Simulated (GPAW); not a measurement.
# Cu3O2 (I4/mmm) in GPAW: a series of runs

The runs below take Cu3O2 through single point, with PBEsol.

Program: GPAW 26.7.0. These are calculated values, not measurements. Logs are shortened: lines on timing, memory, paths and dates and some standing lists are left out, and cuts for length are marked. The log counts tension as positive stress, the text compression.

### Step 1. The crystal as given

The structure is tetragonal, space group I4/mmm (No. 139). The conventional cell has a = 4.046 Å, b = 4.046 Å, c = 7.347 Å, α = 90.00°, β = 90.00°, γ = 90.00°. Cu (site symmetry 4/mmm) is surrounded by 4 O at 2.02 Å. Cu (site symmetry -4m2) is surrounded by 2 O at 1.84 Å. O (site symmetry mmm) has 4 Cu at 1.84 to 2.02 Å as nearest neighbours.

The cell comes from a database or a generator and needn't be the stable form of this composition.

### Step 2. Single point, PBEsol

run.py reads:

```python
from ase.dft.bandgap import bandgap
from ase.io import read, write
from ase.units import GPa
from gpaw import GPAW, PW, setup_paths

setup_paths.insert(0, '.')

atoms = read('Cu3O2.xyz')

calc = GPAW(mode=PW(800),
            xc='PBEsol',
            kpts={'size': (9, 9, 9), 'gamma': True},
            occupations={'name': 'methfessel-paxton', 'order': 0, 'width': 0.05},
            nbands=42,
            convergence={'density': 1e-05, 'energy': 1e-05},
            maxiter=150,
            txt='gpaw.txt')
atoms.calc = calc
energy = atoms.get_potential_energy()
forces = atoms.get_forces()
stress = atoms.get_stress()
calc.write('gs.gpw')
write('result.traj', atoms)
print(f'Energy: {energy:.6f} eV')
print('Forces (eV/A):')
print(forces.round(4))
print('Stress (GPa):', (stress / GPa).round(3))
print('Fermi level:', round(calc.get_fermi_level(), 4), 'eV')
print(f'Gap: {bandgap(calc)[0]:.4f} eV, direct: {bandgap(calc, direct=True)[0]:.4f} eV')
```

Cu3O2.xyz reads:

```xyz
5
Lattice="-2.0229820000 2.0229820000 3.6736170000 2.0229820000 -2.0229820000 3.6736170000 2.0229820000 2.0229820000 -3.6736170000" Properties=species:S:1:pos:R:3 pbc="T T T"
Cu     0.0000000000      0.0000000000      0.0000000000
Cu     0.0000000000      2.0229820000      1.8368085000
Cu     2.0229820000      0.0000000000      1.8368085000
O      0.0000000000      2.0229820000      0.0000000000
O      2.0229820000      0.0000000000      0.0000000000
```

Potentials or basis: PAW data sets generated in the run's folder for this functional, pw.

Run with:

```sh
gpaw-setup -f PBEsol Cu O
OMP_NUM_THREADS=1 python run.py
```

gpaw.txt:

```text
__  _  _
 | _ |_)|_||  |
 |__||  | ||/\| - 26.7.0

Input parameters:
  mode=PW(ecut=800.0),
  convergence={'density': 1e-05, 'energy': 1e-05},
  kpts=MonkhorstPack(size=(9, 9, 9), gamma=True),
  maxiter=150,
  nbands=42,
  occupations=Occupations(name='methfessel-paxton', order=0, width=0.05),
  xc=XC(name='PBEsol')

Diagonalizing LCAO Hamiltonian
Converting LCAO to pw mode

         Cu
            Cu
         O
       Cu   O

Atoms  # Å, Bohr magnetons
|   | symbol |        x |        y |        z |    initial magnetic moments |
|---|--------|----------|----------|----------|-----------------------------|
| 0 |     Cu | 0.000000 | 0.000000 | 0.000000 | ( 0.0000,  0.0000,  0.0000) |
| 1 |     Cu | 0.000000 | 2.022982 | 1.836809 | ( 0.0000,  0.0000,  0.0000) |
| 2 |     Cu | 2.022982 | 0.000000 | 1.836809 | ( 0.0000,  0.0000,  0.0000) |
| 3 |      O | 0.000000 | 2.022982 | 0.000000 | ( 0.0000,  0.0000,  0.0000) |
| 4 |      O | 2.022982 | 0.000000 | 0.000000 | ( 0.0000,  0.0000,  0.0000) |

Unit cell  # Å
| periodic |         x |         y |         z |  lengths |     angles |
|----------|-----------|-----------|-----------|----------|------------|
|      yes | -2.022982 |  2.022982 |  3.673617 | 4.656219 | 128.497000 |
|      yes |  2.022982 | -2.022982 |  3.673617 | 4.656219 | 128.497000 |
|      yes |  2.022982 |  2.022982 | -3.673617 | 4.656219 |  75.821280 |

Number of symmetries: 16
Symmetry operations  # r_c * U_cc + t_c -> r_c
|    | kind |            matrix            |
|----|------|------------------------------|
|  0 |  σ   |  1, 1, 1,  0, 0,-1,  0,-1, 0 |
|  1 |  C4  |  1, 1, 1,  0, 0,-1, -1, 0, 0 |
|  2 |  E   |  1, 0, 0,  0, 1, 0,  0, 0, 1 |
|  3 |  σ   |  1, 0, 0,  0, 1, 0, -1,-1,-1 |
|  4 |  σ   |  0, 1, 0,  1, 0, 0,  0, 0, 1 |
|  5 |  C2  |  0, 1, 0,  1, 0, 0, -1,-1,-1 |
|  6 |  C2  |  0, 0, 1, -1,-1,-1,  1, 0, 0 |
|  7 |  S4  |  0, 0, 1, -1,-1,-1,  0, 1, 0 |
|  8 |  C4  |  0, 0,-1,  1, 1, 1,  0,-1, 0 |
|  9 |  σ   |  0, 0,-1,  1, 1, 1, -1, 0, 0 |
| 10 |  σ   |  0,-1, 0, -1, 0, 0,  1, 1, 1 |
| 11 |  C2  |  0,-1, 0, -1, 0, 0,  0, 0,-1 |
| 12 |  C2  | -1, 0, 0,  0,-1, 0,  1, 1, 1 |
| 13 |  i   | -1, 0, 0,  0,-1, 0,  0, 0,-1 |
| 14 |  S4  | -1,-1,-1,  0, 0, 1,  1, 0, 0 |
| 15 |  C2  | -1,-1,-1,  0, 0, 1,  0, 1, 0 |

BZ-sampling:
  Number of BZ points: 729
  Number of IBZ points: 75

  Monkhorst-Pack size: [9, 9, 9]
  Monkhorst-Pack shift: [0, 0, 0]

K-points  # in reciprocal-cell coordinates
|     |                                coordinates |     weight |
|-----|--------------------------------------------|------------|
|   0 | (  0.00000000,   0.00000000,   0.00000000) | 0.00137174 |
|   1 | (  0.11111111,  -0.11111111,   0.00000000) | 0.00548697 |
|   2 | (  0.11111111,  -0.11111111,   0.11111111) | 0.00548697 |
|   3 | (  0.11111111,   0.00000000,   0.00000000) | 0.01097394 |
|   4 | (  0.11111111,   0.11111111,  -0.11111111) | 0.00274348 |
|   5 | (  0.22222222,  -0.22222222,   0.00000000) | 0.00548697 |
|   6 | (  0.22222222,  -0.22222222,   0.11111111) | 0.01097394 |
|   7 | (  0.22222222,  -0.22222222,   0.22222222) | 0.00548697 |
|   8 | (  0.22222222,  -0.11111111,   0.00000000) | 0.02194787 |
|   9 | (  0.22222222,  -0.11111111,   0.11111111) | 0.01097394 |
| ... |                                            |            |
|  74 | (  0.44444444,   0.44444444,   0.44444444) | 0.01097394 |

Plane wave coefficients: 3106
Cutoff: 800.0 eV

Spin-components: 1 (collinear spins)
Bands:           42
Projectors:      28
Spin-degeneracy: 2
Datatype:        complex128

Parallelization:
  kpt:    1
  domain: 1
  band:   1

Density:
  Valence electrons: 45.0
  Components: 1
  Grid points: [32 32 32]
  Charge: 0.0  # |e|

Potential:
  Grid points: [32 32 32]

species:
  Cu:
    name:    Copper
    Z:       29.0
    valence: 11
    core:    18
    charge:  0.0  # [|e|]
    compensation charges:
      type: gauss
      rc: 0.33  # [Å]
      lmax: 2
    cutoffs:
      filter: 2.06  # [Å]
      core: 2.43  # [Å]
    projectors
    | kind |    occ | energy [eV] | rcut [Å] |
    |------|--------|-------------|----------|
    |   4s |  1.000 |      -4.607 |    1.164 |
    |   4p |  0.000 |      -0.637 |    1.164 |
    |   3d | 10.000 |      -5.060 |    1.058 |
    |    s |        |      22.604 |    1.164 |
    |    p |        |      26.574 |    1.164 |
    |    d |        |      22.151 |    1.058 |

    Using partial waves for Cu as LCAO basis

  O:
    name:    Oxygen
    Z:       8.0
    valence: 6
    core:    2
    charge:  0.0  # [|e|]
    compensation charges:
      type: gauss
      rc: 0.21  # [Å]
      lmax: 2
    cutoffs:
      filter: 1.17  # [Å]
      core: 0.83  # [Å]
    projectors
    | kind |    occ | energy [eV] | rcut [Å] |
    |------|--------|-------------|----------|
    |   2s |  2.000 |     -23.808 |    0.688 |
    |   2p |  4.000 |      -8.972 |    0.598 |
    |    s |        |       3.404 |    0.688 |
    |    p |        |      18.239 |    0.598 |
    |    d |        |       0.000 |    0.619 |

    Using partial waves for O as LCAO basis

Reference energy: -139021.375343  # eV

eigensolver:
  PPCG
  Converge bands: occupied
  niter=2

density mixing:
  MSR1-Mixer
  Pratt-step length: 0.05
  Maximum mixing coefficient: 0.75
  Old densities: 10
  SVD Regularization: 0.005
  Good broyden scale: 1.0
  Trust region scale: 1.0
  Backstep threshold: 4.0
  History deletion threshold: 6.0
  Fourier metric: weight=20.0, sigma=0.015

occupation numbers:
  Methfessel-Paxton:
    width: 0.0500  # eV
    order: 0

poisson solver:
  ecut: 6400.0  # eV

xc functional:
  name: PBEsol with 2 nearest neighbor stencil

convergence criteria:
- Maximum integral of absolute [dens]ity change: 1e-05 electrons / valence electron
- Maximum [total energy] change in last 3 cyles: 1e-05 eV / valence electron
- Maximum integral of absolute [eigenst]ate change: 4e-08 eV^2 / valence electron
maximum number of iterations: 150

SCF iterations
|iter     | |      energy | eigst |  dens |
|---------|-|-------------|-------|-------|
|iter:   1| |  -32.085304 | +0.43 |       |
|iter:   2| |  -29.251557 | -1.58 | -0.90 |
|iter:   3| |  -25.332688 | -1.08 | -1.01 |
|iter:   4| |  -25.319653 | -2.21 | -1.55 |
|iter:   5| |  -25.126712 | -2.64 | -1.57 |
|iter:   6| |  -25.078429 | -3.34 | -1.82 |
|iter:   7| |  -25.076317 | -4.11 | -2.38 |
|iter:   8| |  -25.076184 | -5.37 | -2.94 |
|iter:   9| |  -25.076153c| -5.82 | -3.22 |
|iter:  10| |  -25.076151c| -7.57c| -4.10 |
|iter:  11| |  -25.076150c| -8.10c| -4.54 |
|iter:  12| |  -25.076150c| -8.28c| -5.07c|

Converged in 12 steps
Energy contributions relative to reference atoms: (reference = -139021.375343)

Energy contributions:
  Kinetic:         -20.077701
  Coulomb:          10.806625
  Zero:              0.726742
  External:          0.000000
  Xc:              -16.530266
  Entropy:          -0.003099
  Spinorbit:         0.000000
  ----------------------------
  Free energy:     -25.077700
  Extrapolated:    -25.076150

dipole moment: (-4.386056, -4.386056, -28.591091)  # |e|*Ang

Fermi level: 4.815
Eigenvalues  # (at kpt = [0.000, 0.000, 0.000])
| band index |      eig [eV] | occ [0-2] |
|------------|---------------|-----------|
|          0 |       -14.194 |     2.000 |
|        ... |               |           |
|         14 |         2.657 |     2.000 |
|         15 |         2.710 |     2.000 |
|         16 |         2.958 |     2.000 |
|         17 |         2.958 |     2.000 |
|         18 |         3.216 |     2.000 |
|         19 |         3.382 |     2.000 |
[... 8 lines left out ...]
|         28 |        15.719 |     0.000 |
|         29 |        15.893 |     0.000 |
|        ... |               |           |
|         41 |        28.526 |     0.000 |

No gap
No difference between direct/indirect transitions

Forces  # eV/Ang
|        x |        y |        z |
|----------|----------|----------|
|  0.00000 | -0.00000 |  0.00000 |  # Cu   0
| -0.00000 |  0.00000 |  0.00000 |  # Cu   1
|  0.00000 | -0.00000 | -0.00000 |  # Cu   2
|  0.00000 |  0.00000 | -0.00000 |  # O    3
|  0.00000 |  0.00000 |  0.00000 |  # O    4

Stress tensor  # eV/Ang^3
|        x |         y |         z |
|----------|-----------|-----------|
| 0.024616 |  0.000000 |  0.000000 |
| 0.000000 |  0.024616 | -0.000000 |
| 0.000000 | -0.000000 |  0.024078 |

# Writing to gs.gpw (mode='')
```

stdout:

```text
Energy: -25.076150 eV
Forces (eV/A):
[[ 0. -0.  0.]
 [-0.  0.  0.]
 [ 0. -0. -0.]
 [ 0.  0. -0.]
 [ 0.  0.  0.]]
Stress (GPa): [ 3.944  3.944  3.858 -0.     0.     0.   ]
Fermi level: 4.8151 eV
Gap: 0.0000 eV, direct: 0.0000 eV
```

It took 3.2 min on 1 thread of Arm Neoverse V2, shared host; peak memory 0.39 GiB.

What came out:

```yaml
Free_energy: -25.0777 eV
Pressure: -3.9 GPa
Band_gap_on_the_k_mesh: none (metal or under the smearing width)
```

Stress tensor (GPa, compression positive):
```
-3.94  0.00  0.00
 0.00 -3.94  0.00
 0.00  0.00 -3.86
```

Caveat: with this Cu data set, volumes or pressures lay over 1.5 % or 2 GPa off other programs in two to four cells of ten; an odd number of electrons without spin polarisation forces a metal; a magnetic or distorted state may lie lower; the run has no spin polarisation; semilocal functionals often make such compounds metallic where correlation or magnetic order opens a gap, which also shifts bond lengths. With open d or f shells a metallic result of PBEsol can be an artefact of self-interaction; +U or a hybrid may open a gap.

### Step 3. Single point, PBEsol

run.py: that of step 2 with these lines changed.

```diff
@@ -12,3 +12,3 @@
             kpts={'size': (9, 9, 9), 'gamma': True},
-            occupations={'name': 'methfessel-paxton', 'order': 0, 'width': 0.05},
+            occupations={'name': 'methfessel-paxton', 'order': 0, 'width': 0.02},
             nbands=42,
```

Cu3O2.xyz is that of step 2.

Potentials or basis: PAW data sets generated in the run's folder for this functional, pw.

Run with:

```sh
gpaw-setup -f PBEsol Cu O
OMP_NUM_THREADS=1 python run.py
```

gpaw.txt:

```text
__  _  _
 | _ |_)|_||  |
 |__||  | ||/\| - 26.7.0

Input parameters:
  mode=PW(ecut=800.0),
  convergence={'density': 1e-05, 'energy': 1e-05},
  kpts=MonkhorstPack(size=(9, 9, 9), gamma=True),
  maxiter=150,
  nbands=42,
  occupations=Occupations(name='methfessel-paxton', order=0, width=0.02),
  xc=XC(name='PBEsol')

Diagonalizing LCAO Hamiltonian
Converting LCAO to pw mode

         Cu
            Cu
         O
       Cu   O

Atoms  # Å, Bohr magnetons
|   | symbol |        x |        y |        z |    initial magnetic moments |
|---|--------|----------|----------|----------|-----------------------------|
| 0 |     Cu | 0.000000 | 0.000000 | 0.000000 | ( 0.0000,  0.0000,  0.0000) |
| 1 |     Cu | 0.000000 | 2.022982 | 1.836809 | ( 0.0000,  0.0000,  0.0000) |
| 2 |     Cu | 2.022982 | 0.000000 | 1.836809 | ( 0.0000,  0.0000,  0.0000) |
| 3 |      O | 0.000000 | 2.022982 | 0.000000 | ( 0.0000,  0.0000,  0.0000) |
| 4 |      O | 2.022982 | 0.000000 | 0.000000 | ( 0.0000,  0.0000,  0.0000) |

Unit cell  # Å
| periodic |         x |         y |         z |  lengths |     angles |
|----------|-----------|-----------|-----------|----------|------------|
|      yes | -2.022982 |  2.022982 |  3.673617 | 4.656219 | 128.497000 |
|      yes |  2.022982 | -2.022982 |  3.673617 | 4.656219 | 128.497000 |
|      yes |  2.022982 |  2.022982 | -3.673617 | 4.656219 |  75.821280 |

Number of symmetries: 16
Symmetry operations  # r_c * U_cc + t_c -> r_c
|    | kind |            matrix            |
|----|------|------------------------------|
|  0 |  σ   |  1, 1, 1,  0, 0,-1,  0,-1, 0 |
|  1 |  C4  |  1, 1, 1,  0, 0,-1, -1, 0, 0 |
|  2 |  E   |  1, 0, 0,  0, 1, 0,  0, 0, 1 |
|  3 |  σ   |  1, 0, 0,  0, 1, 0, -1,-1,-1 |
|  4 |  σ   |  0, 1, 0,  1, 0, 0,  0, 0, 1 |
|  5 |  C2  |  0, 1, 0,  1, 0, 0, -1,-1,-1 |
|  6 |  C2  |  0, 0, 1, -1,-1,-1,  1, 0, 0 |
|  7 |  S4  |  0, 0, 1, -1,-1,-1,  0, 1, 0 |
|  8 |  C4  |  0, 0,-1,  1, 1, 1,  0,-1, 0 |
|  9 |  σ   |  0, 0,-1,  1, 1, 1, -1, 0, 0 |
| 10 |  σ   |  0,-1, 0, -1, 0, 0,  1, 1, 1 |
| 11 |  C2  |  0,-1, 0, -1, 0, 0,  0, 0,-1 |
| 12 |  C2  | -1, 0, 0,  0,-1, 0,  1, 1, 1 |
| 13 |  i   | -1, 0, 0,  0,-1, 0,  0, 0,-1 |
| 14 |  S4  | -1,-1,-1,  0, 0, 1,  1, 0, 0 |
| 15 |  C2  | -1,-1,-1,  0, 0, 1,  0, 1, 0 |

BZ-sampling:
  Number of BZ points: 729
  Number of IBZ points: 75

  Monkhorst-Pack size: [9, 9, 9]
  Monkhorst-Pack shift: [0, 0, 0]

K-points  # in reciprocal-cell coordinates
|     |                                coordinates |     weight |
|-----|--------------------------------------------|------------|
|   0 | (  0.00000000,   0.00000000,   0.00000000) | 0.00137174 |
|   1 | (  0.11111111,  -0.11111111,   0.00000000) | 0.00548697 |
|   2 | (  0.11111111,  -0.11111111,   0.11111111) | 0.00548697 |
[... 79 lines left out ...]
    |    d |        |       0.000 |    0.619 |

    Using partial waves for O as LCAO basis

Reference energy: -139021.375343  # eV

eigensolver:
  PPCG
  Converge bands: occupied
  niter=2

density mixing:
  MSR1-Mixer
  Pratt-step length: 0.05
  Maximum mixing coefficient: 0.75
  Old densities: 10
  SVD Regularization: 0.005
  Good broyden scale: 1.0
  Trust region scale: 1.0
  Backstep threshold: 4.0
  History deletion threshold: 6.0
  Fourier metric: weight=20.0, sigma=0.015

occupation numbers:
  Methfessel-Paxton:
    width: 0.0200  # eV
    order: 0

poisson solver:
  ecut: 6400.0  # eV

xc functional:
  name: PBEsol with 2 nearest neighbor stencil

convergence criteria:
- Maximum integral of absolute [dens]ity change: 1e-05 electrons / valence electron
- Maximum [total energy] change in last 3 cyles: 1e-05 eV / valence electron
- Maximum integral of absolute [eigenst]ate change: 4e-08 eV^2 / valence electron
maximum number of iterations: 150

SCF iterations
|iter     | |      energy | eigst |  dens |
|---------|-|-------------|-------|-------|
|iter:   1| |  -32.085513 | +0.43 |       |
|iter:   2| |  -29.251045 | -1.58 | -0.90 |
|iter:   3| |  -25.301626 | -1.08 | -1.01 |
|iter:   4| |  -25.271179 | -2.27 | -1.57 |
|iter:   5| |  -25.126228 | -2.72 | -1.61 |
|iter:   6| |  -25.078227 | -3.34 | -1.82 |
|iter:   7| |  -25.076519 | -3.84 | -2.39 |
|iter:   8| |  -25.075844 | -5.16 | -2.79 |
|iter:   9| |  -25.075815 | -5.83 | -3.17 |
|iter:  10| |  -25.075813c| -7.56c| -4.11 |
|iter:  11| |  -25.075813c| -8.17c| -4.54 |
|iter:  12| |  -25.075813c| -9.07c| -5.48c|

Converged in 12 steps
Energy contributions relative to reference atoms: (reference = -139021.375343)

Energy contributions:
  Kinetic:         -20.073214
  Coulomb:          10.803263
  Zero:              0.726648
  External:          0.000000
  Xc:              -16.532130
  Entropy:          -0.000758
  Spinorbit:         0.000000
  ----------------------------
  Free energy:     -25.076192
  Extrapolated:    -25.075813

dipole moment: (-4.386107, -4.386107, -28.591220)  # |e|*Ang

Fermi level: 4.812
Eigenvalues  # (at kpt = [0.000, 0.000, 0.000])
| band index |      eig [eV] | occ [0-2] |
|------------|---------------|-----------|
|          0 |       -14.193 |     2.000 |
|        ... |               |           |
|         14 |         2.659 |     2.000 |
|         15 |         2.712 |     2.000 |
|         16 |         2.958 |     2.000 |
|         17 |         2.958 |     2.000 |
|         18 |         3.216 |     2.000 |
|         19 |         3.381 |     2.000 |
[... 8 lines left out ...]
|         28 |        15.718 |     0.000 |
|         29 |        15.894 |     0.000 |
|        ... |               |           |
|         41 |        28.526 |     0.000 |

No gap
No difference between direct/indirect transitions

Forces  # eV/Ang
|        x |        y |        z |
|----------|----------|----------|
| -0.00000 |  0.00000 |  0.00000 |  # Cu   0
| -0.00000 |  0.00000 |  0.00000 |  # Cu   1
|  0.00000 | -0.00000 | -0.00000 |  # Cu   2
|  0.00000 |  0.00000 |  0.00000 |  # O    3
| -0.00000 | -0.00000 |  0.00000 |  # O    4

Stress tensor  # eV/Ang^3
|        x |        y |        z |
|----------|----------|----------|
| 0.024664 | 0.000000 | 0.000000 |
| 0.000000 | 0.024664 | 0.000000 |
| 0.000000 | 0.000000 | 0.023986 |

# Writing to gs.gpw (mode='')
```

Wall time 3.2 min (1 thread of Arm Neoverse V2, shared host); peak memory 0.39 GiB.

Results:

- Free energy: -25.0762 eV
- Pressure: -3.9 GPa
- Band gap on the k mesh: none (metal or under the smearing width)

Stress tensor (GPa, compression positive):
```
-3.95  0.00  0.00
 0.00 -3.95  0.00
 0.00  0.00 -3.84
```

Caveat: with this Cu data set, volumes or pressures lay over 1.5 % or 2 GPa off other programs in two to four cells of ten; an odd number of electrons without spin polarisation forces a metal; a magnetic or distorted state may lie lower; the run has no spin polarisation; semilocal functionals often make such compounds metallic where correlation or magnetic order opens a gap, which also shifts bond lengths. With open d or f shells a metallic result of PBEsol can be an artefact of self-interaction; +U or a hybrid may open a gap.
